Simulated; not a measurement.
# AlGa2: one candidate of a structure search

The task: take a trial cell of AlGa2 to zero force and stress.

Program: an electronic-structure code. Level of theory: DFT PBE, scalar-relativistic, plane waves, PAW. These are calculated values, not measurements.

## 1. The structure to begin with

Symmetry: P6/mmm, No. 191, hexagonal system. Conventional cell: a = 4.341 Å, b = 4.341 Å, c = 3.141 Å, α = 90.00°, β = 90.00°, γ = 120.00°. Al (site symmetry 6/mmm) has 12 Ga at 2.96 Å and 2 Al at 3.14 Å as nearest neighbours. Ga (site symmetry -6m2) is surrounded by 3 Ga at 2.51 Å.

Coordinates:

```cif
data_structure
_symmetry_space_group_name_H-M 'P6/mmm'
_symmetry_Int_Tables_number 191
_cell_length_a 4.3412
_cell_length_b 4.3412
_cell_length_c 3.1413
_cell_angle_alpha 90.000
_cell_angle_beta 90.000
_cell_angle_gamma 120.000
_cell_volume 51.27
loop_
_atom_site_label
_atom_site_type_symbol
_atom_site_symmetry_multiplicity
_atom_site_Wyckoff_symbol
_atom_site_fract_x
_atom_site_fract_y
_atom_site_fract_z
_atom_site_occupancy
Al1 Al 1 a 0.00000 0.00000 0.00000 1
Ga1 Ga 2 d 0.33333 0.66667 0.50000 1
```

Recipe of the guess: species swapped into a database cell of CaHg2 (P6/mmm, No. 191), with Al on the Ca sites and Ga on the Hg sites. Its size is a rough estimate.

## 2. A first look at the guess

Contents of input.yaml:

```yaml
crystal:
  lattice:
    - [4.34124751, 0.0, 0.0]
    - [-2.17062376, 3.75963063, 0.0]
    - [0.0, 0.0, 3.14127707]
  atoms:
    - { symbol: Al, position: [0.0, 0.0, 0.0] }
    - { symbol: Ga, position: [0.33333333, 0.66666667, 0.5] }
    - { symbol: Ga, position: [0.66666667, 0.33333333, 0.5] }
basis:
  ecutwfc: 420
kpoints:
  mp_grid: { grid: [6, 6, 6] }
hamiltonian:
  xc: pbe
scf:
  occupations: { method: gaussian, width: 0.1 }
  lower_state_search: "off"
output:
  forces: true
  stress: true
  eigenvalues: true
```

Started as:

```bash
$ dft run input.yaml --threads 1 --pin off --max-ram 2560MiB --backend cpu --events-out ev --progress --plain --runs-dir out
```

Output, cut to the lines that bear on the results:

```text
Warning: RAYON_NUM_THREADS=1 ignored (pool sized by the plan → 1); use --threads N
[...]
Pseudopotentials: kind: paw
Pseudopotential: Al, paw, valence charge 3, recommended cutoff 420 eV (normal), Al.paw
Pseudopotential: Ga, paw, valence charge 13, recommended cutoff 420 eV (normal), Ga.paw
Functional definition: PBE
[...]
Crystal: 3 atoms, lattice volume = 51.270 Å³
Basis set: ecut = 420 eV, 1001 PW (Γ), exchange–correlation on 60×60×48 points (8 copies of the dense FFT grid, shifted against one another)
Bands: 19, of which v1, the nominal top of the filled ones, is band 15 counted from 1 (14 counted from 0)
Symmetry: 24 space group operations
Space group: P6/mmm (ITA 191), of the structure as read, at distance tolerance 3.7e-5 Å
[...]
Free energy (F): -8103.015996 eV
[...]
E sigma→0 (E₀):  -8103.011735 eV
Entropy (-TS):   -0.008522 eV (-2.841 meV/atom)
Fermi energy:    9.939474 eV
[...]
--- Forces (eV/Å), atoms counted from 1 ---
  atom   1  Al     0.00000000     0.00000000     0.00000000
  atom   2  Ga    -0.00000000     0.00000000     0.00000000
  atom   3  Ga     0.00000000    -0.00000000    -0.00000000
[...]
--- Stress (GPa, compression-positive) ---
        9.106917      -0.000000       0.000000
       -0.000000       9.106917       0.000000
        0.000000       0.000000       0.807712
  P = ⅓ Tr σ = 6.3405 GPa (63.405 kbar)
--- Band table (eV; the first three rows and the last of 28) ---
  k-point 0: bands = ["-5.2744", "-5.1307", "-5.1307", "-5.0696", "-5.0696", "-4.9892", "-4.9892", "-4.9411", "-4.8705", "-4.8705", "-1.6928", "8.6678", "8.6678", "9.1151", "9.4154", "9.4154", "9.6916", "12.5929", "15.4351"]
[...]
```

Wall time 1.7 s (1 thread of AMD EPYC 7R43 (Zen 3), shared host); peak memory 0.36 GiB.

From the probe: pressure 6.3 GPa, largest force 0.00 eV/Å, gap on this mesh none (metal). A cheap, loose relaxation comes first.

[end of part 1 of 3]
